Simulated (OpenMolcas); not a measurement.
# Au⁶⁺ among point charges: CASSCF and CASPT2 levels and susceptibility, part 2 of 2

Aim: the splitting of the states of Au⁶⁺ in the field of 6 point charges, its lowest levels with spin-orbit coupling and its magnetic susceptibility.

OpenMolcas 26.06; ANO-RCC-VDZP, DKH2, active space 5 electrons in 5 orbitals (5d), orbitals: per spin and parity. Surroundings: 6 point charges of -1.7 e arranged as a tetragonal octahedron (D4h), 2.16 Å from the ion, with the axial distance 1.858 Å.

### 7 CASPT2: IPEA 0.25, imaginary shift 0.1 (closed shells correlated: 5s 5p)

a.inp reads:

```
>>> COPY JOB001 $Project.JobIph
&CASPT2
Multistate=1 1
Frozen=14 16
IPEA=0.25
Imaginary=0.1
MaxIter=60
WThr=0.0 0.3 0.05
PrWF=0.5
NoMix
>>> COPY JOB002 $Project.JobIph
&CASPT2
Multistate=24 1 2 3 4 5 6 7 8 9 10 11 12 13 14 15 16 17 18 19 20 21 22
23 24
NoMult
Frozen=14 16
IPEA=0.25
Imaginary=0.1
MaxIter=60
WThr=0.0 0.3 0.05
PrWF=0.5
NoMix
>>> COPY JOB003 $Project.JobIph
&CASPT2
Multistate=75 1 2 3 4 5 6 7 8 9 10 11 12 13 14 15 16 17 18 19 20 21 22
23 24 25 26 27 28 29 30 31 32 33 34 35 36 37 38 39 40 41 42 43 44 45 46
47 48 49 50 51 52 53 54 55 56 57 58 59 60 61 62 63 64 65 66 67 68 69 70
71 72 73 74 75
NoMult
Frozen=14 16
IPEA=0.25
Imaginary=0.1
MaxIter=60
WThr=0.0 0.3 0.05
PrWF=0.5
NoMix
```

Standard output:

```text
Orbital specifications:
      -----------------------

      Symmetry species                           1   2
                                                ag  au
      Frozen orbitals                           14  16
      Inactive orbitals                          1   3
      Active orbitals                            5   0
      Secondary orbitals                         7  13
      Deleted orbitals                           0   0
      Number of basis functions                 27  32
Type of calculation                        SS-CASPT2
      Fock operator                              state-specific
      IPEA shift                                 0.25
      Real shift                                 0.00
      Imaginary shift                            0.10
      The input orbitals will be transformed to quasi-canonical
Reference energy:      -19000.7522994979
      E2 (Non-variational):      -0.1464160287
      Shift correction:          -0.0000509067
      E2 (Variational):          -0.1464669354
      Total energy:          -19000.8987664333
      Residual norm:              0.0000005790
      Reference weight:           0.97405
      Contributions to the CASPT2 correlation energy
      Active & Virtual Only:         -0.0315012740
      One Inactive Excited:          -0.0777612364
      Two Inactive Excited:          -0.0371535183
::    CASPT2 Root  1     Total energy: -19000.89876643
Orbital specifications:
      -----------------------

      Symmetry species                           1   2
                                                ag  au
      Frozen orbitals                           14  16
      Inactive orbitals                          1   3
      Active orbitals                            5   0
      Secondary orbitals                         7  13
      Deleted orbitals                           0   0
      Number of basis functions                 27  32
Type of calculation                        SS-CASPT2
      Fock operator                              state-specific
      IPEA shift                                 0.25
      Real shift                                 0.00
      Imaginary shift                            0.10
      The input orbitals will be transformed to quasi-canonical
Reference energy:      -19000.6209492507
      E2 (Non-variational):      -0.1532915671
      Shift correction:          -0.0000560037
      E2 (Variational):          -0.1533475708
      Total energy:          -19000.7742968216
      Residual norm:              0.0000002565
      Reference weight:           0.97278
      Contributions to the CASPT2 correlation energy
      Active & Virtual Only:         -0.0346579900
      One Inactive Excited:          -0.0793792049
      Two Inactive Excited:          -0.0392543722
Reference energy:      -19000.6209492507
      E2 (Non-variational):      -0.1532915651
      Shift correction:          -0.0000560037
      E2 (Variational):          -0.1533475688
      Total energy:          -19000.7742968195
      Residual norm:              0.0000002565
      Reference weight:           0.97278
      Contributions to the CASPT2 correlation energy
      Active & Virtual Only:         -0.0346579876
      One Inactive Excited:          -0.0793792047
      Two Inactive Excited:          -0.0392543728
::    CASPT2 Root  1     Total energy: -19000.77429682
::    CASPT2 Root  2     Total energy: -19000.77429682
::    CASPT2 Root  3     Total energy: -19000.77335561
::    CASPT2 Root  4     Total energy: -19000.76561443
::    CASPT2 Root  5     Total energy: -19000.76547847
::    CASPT2 Root  6     Total energy: -19000.76221425
::    CASPT2 Root  7     Total energy: -19000.76221424
::    CASPT2 Root  8     Total energy: -19000.75959707
::    CASPT2 Root  9     Total energy: -19000.75951481
::    CASPT2 Root 10     Total energy: -19000.74411103
::    CASPT2 Root 11     Total energy: -19000.74287559
::    CASPT2 Root 12     Total energy: -19000.74287558
::    CASPT2 Root 13     Total energy: -19000.74031787
::    CASPT2 Root 14     Total energy: -19000.73283863
::    CASPT2 Root 15     Total energy: -19000.73119063
::    CASPT2 Root 16     Total energy: -19000.71777352
::    CASPT2 Root 17     Total energy: -19000.71777352
::    CASPT2 Root 18     Total energy: -19000.67223245
::    CASPT2 Root 19     Total energy: -19000.67052401
::    CASPT2 Root 20     Total energy: -19000.67052401
::    CASPT2 Root 21     Total energy: -19000.66628221
::    CASPT2 Root 22     Total energy: -19000.66628220
::    CASPT2 Root 23     Total energy: -19000.65633947
::    CASPT2 Root 24     Total energy: -19000.64465836
Orbital specifications:
      -----------------------

      Symmetry species                           1   2
                                                ag  au
      Frozen orbitals                           14  16
      Inactive orbitals                          1   3
      Active orbitals                            5   0
      Secondary orbitals                         7  13
      Deleted orbitals                           0   0
      Number of basis functions                 27  32
Type of calculation                        SS-CASPT2
      Fock operator                              state-specific
      IPEA shift                                 0.25
      Real shift                                 0.00
      Imaginary shift                            0.10
      The input orbitals will be transformed to quasi-canonical
Reference energy:      -19000.5609968514
      E2 (Non-variational):      -0.1537220714
      Shift correction:          -0.0000543671
      E2 (Variational):          -0.1537764385
      Total energy:          -19000.7147732899
      Residual norm:              0.0000001321
      Reference weight:           0.97282
      Contributions to the CASPT2 correlation energy
      Active & Virtual Only:         -0.0332330744
      One Inactive Excited:          -0.0845820246
      Two Inactive Excited:          -0.0359069724
Reference energy:      -19000.5609968514
      E2 (Non-variational):      -0.1537220700
      Shift correction:          -0.0000543671
      E2 (Variational):          -0.1537764371
      Total energy:          -19000.7147732885
      Residual norm:              0.0000001321
      Reference weight:           0.97282
      Contributions to the CASPT2 correlation energy
      Active & Virtual Only:         -0.0332330740
      One Inactive Excited:          -0.0845820237
      Two Inactive Excited:          -0.0359069724
::    CASPT2 Root  1     Total energy: -19000.71477329
::    CASPT2 Root  2     Total energy: -19000.71477329
::    CASPT2 Root  3     Total energy: -19000.70936726
::    CASPT2 Root  4     Total energy: -19000.70666821
::    CASPT2 Root  5     Total energy: -19000.70626987
::    CASPT2 Root  6     Total energy: -19000.70626987
::    CASPT2 Root  7     Total energy: -19000.70374354
::    CASPT2 Root  8     Total energy: -19000.70388002
::    CASPT2 Root  9     Total energy: -19000.70388002
::    CASPT2 Root 10     Total energy: -19000.70335881
::    CASPT2 Root 11     Total energy: -19000.69915351
::    CASPT2 Root 12     Total energy: -19000.69747443
::    CASPT2 Root 13     Total energy: -19000.69756575
::    CASPT2 Root 14     Total energy: -19000.69377689
::    CASPT2 Root 15     Total energy: -19000.69377689
::    CASPT2 Root 16     Total energy: -19000.68827767
::    CASPT2 Root 17     Total energy: -19000.68704848
::    CASPT2 Root 18     Total energy: -19000.68670144
::    CASPT2 Root 19     Total energy: -19000.68409568
::    CASPT2 Root 20     Total energy: -19000.67971411
::    CASPT2 Root 21     Total energy: -19000.67536532
::    CASPT2 Root 22     Total energy: -19000.67536532
::    CASPT2 Root 23     Total energy: -19000.67454937
::    CASPT2 Root 24     Total energy: -19000.67298668
::    CASPT2 Root 25     Total energy: -19000.67220015
::    CASPT2 Root 26     Total energy: -19000.67220015
::    CASPT2 Root 27     Total energy: -19000.66499554
::    CASPT2 Root 28     Total energy: -19000.66091331
::    CASPT2 Root 29     Total energy: -19000.66091331
::    CASPT2 Root 30     Total energy: -19000.65709337
```

This run: 8.5 s of run time, 1 thread, shared host.

SS-CASPT2: lowest energy less the reference's lowest, -0.1465 hartree; reference weights 0.967 to 0.974.

Spin-free states, with their symmetry labels:

| state | degeneracy | E (cm-1) | free-ion L (%) |
| --- | --- | --- | --- |
| 6A1 | 1 | 0 | S (100) |
| 4E | 2 | 27318 | G (73) |
| 4B2 | 1 | 27524 | G (79) |
| 4A2 | 1 | 29223 | G (84) |
| 4B1 | 1 | 29253 | G (92) |
| 4E | 2 | 29970 | G (96) |
| 4A1 | 1 | 30544 | G (100) |
| 4A1 | 1 | 30562 | G (100) |
| 4B2 | 1 | 33943 | D (78) |
| 4E | 2 | 34214 | D (51) |
| 4B1 | 1 | 34775 | D (88) |
| 4A2 | 1 | 36417 | P (84) |
| 4A1 | 1 | 36779 | D (100) |
| 4E | 2 | 39723 | P (46) |
| 2E | 2 | 40382 | I (68) |
| 2B2 | 1 | 41568 | I (76) |
| 2B1 | 1 | 42161 | I (83) |
| 2E | 2 | 42248 | I (79) |
| 2E | 2 | 42773 | I (86) |
| 2A2 | 1 | 42803 | I (86) |
| 2A1 | 1 | 42887 | I (85) |
| 2B2 | 1 | 43810 | I (93) |
| 2B1 | 1 | 44158 | I (97) |
| 2A1 | 1 | 44178 | I (98) |

With spin-orbit coupling:

```
E (cm-1)  Degeneracy  Label  2S+1                g
       0           2   E3/2     6   1.35 1.35 8.91
     330           2   E3/2     6   1.37 1.37 5.20
     750           2   E1/2     6   1.90 5.69 5.69
   17820           2   E3/2     4   2.06 2.06 3.09
   19320           2   E3/2     4   0.97 2.29 2.29
   22910           2   E1/2     4   1.39 2.83 2.83
   25880           2   E1/2     4   0.01 0.01 8.85
   27030           2   E3/2     4   0.25 0.25 2.91
   28280           2   E1/2     4   0.50 3.29 3.29
   28410           2   E3/2     4   0.32 0.32 5.74
   29660           2   E3/2     4   1.27 1.27 1.66
   30130           2   E1/2     4  1.01 1.01 10.50
   30330           2   E1/2     4   0.41 4.14 4.14
   30450           2   E3/2     4   0.67 0.67 2.08
   30730           2   E1/2     4   1.42 1.42 6.18
   30970           2   E3/2     4   0.11 0.11 7.54
   31580           2   E3/2     4   2.32 2.32 4.86
   31780           2   E1/2     4   0.98 2.99 2.99
   32260           2   E3/2     4   2.03 2.03 4.60
   33010           2   E1/2     4   0.57 0.57 1.07
   33550           2   E1/2     4   0.55 0.55 5.78
   33580           2   E3/2     4   0.46 4.33 4.33
   34090           2   E1/2     4   2.33 3.65 3.65
   34240           2   E3/2     4   0.17 1.93 1.93
```

Powder χT (cm³ K/mol): 2.61 at 2 K, 2.62 at 5 K, 2.65 at 10 K, 2.70 at 20 K, 2.85 at 50 K, 3.08 at 100 K, 3.26 at 150 K, 3.38 at 200 K, 3.47 at 250 K, 3.53 at 300 K.

### 8 The methods side by side

A. CASSCF
B. SS-CASPT2, IPEA 0.25, imaginary shift 0.1 (closed shells correlated: 5s 5p)

| method | ground state | first gap with spin-orbit (cm-1) | χT at 300 K |
| --- | --- | --- | --- |
| A | 6A1 | 285.5 | 3.66 |
| B | 6A1 | 327.6 | 3.53 |

### 9 Outcome

The summary covers parts 1 to 2.

| quantity | value |
| --- | --- |
| method | SS-CASPT2, IPEA 0.25, imaginary shift 0.1 (closed shells correlated: 5s 5p) |
| spin-free ground state | 6A1, 1-fold in its orbital part |
| lowest level | 2-fold E3/2, g = 1.35, 1.35, 8.91 |
| next level | 327.6 cm⁻¹ |
| χT at 300 K | 3.53 cm³ K/mol |
| effective moment at 300 K | 5.31 μB |

Cost by method:

| method | time of its own steps | time with the reference |
| --- | --- | --- |
| A. CASSCF | 26 s | 26 s |
| B. SS-CASPT2, IPEA 0.25, imaginary shift 0.1, +5s 5p | 8.5 s | 34 s |

Times are of one thread on a shared host.

The spin-free ground state (6A1) comes to 100 % from free-ion S terms and keeps the highest spin of the shell. χT at 300 K is 3.53, against 4.39 cm³ K/mol for the spin alone, so spin-orbit coupling lowers it. An active space of the d shell alone favours high spin; real ions in strong fields can be low spin. The field of point charges can differ much from that of real complexes. With metal d orbitals alone active, the gaps between spin states are rough; where two lie within a few thousand cm-1, their order is open. This is an electrostatic model: the charges have no orbitals.

Of two timed runs behind this, the shorter took 8.5 s of wall time and the longer 26 s, on one thread (processor not recorded).
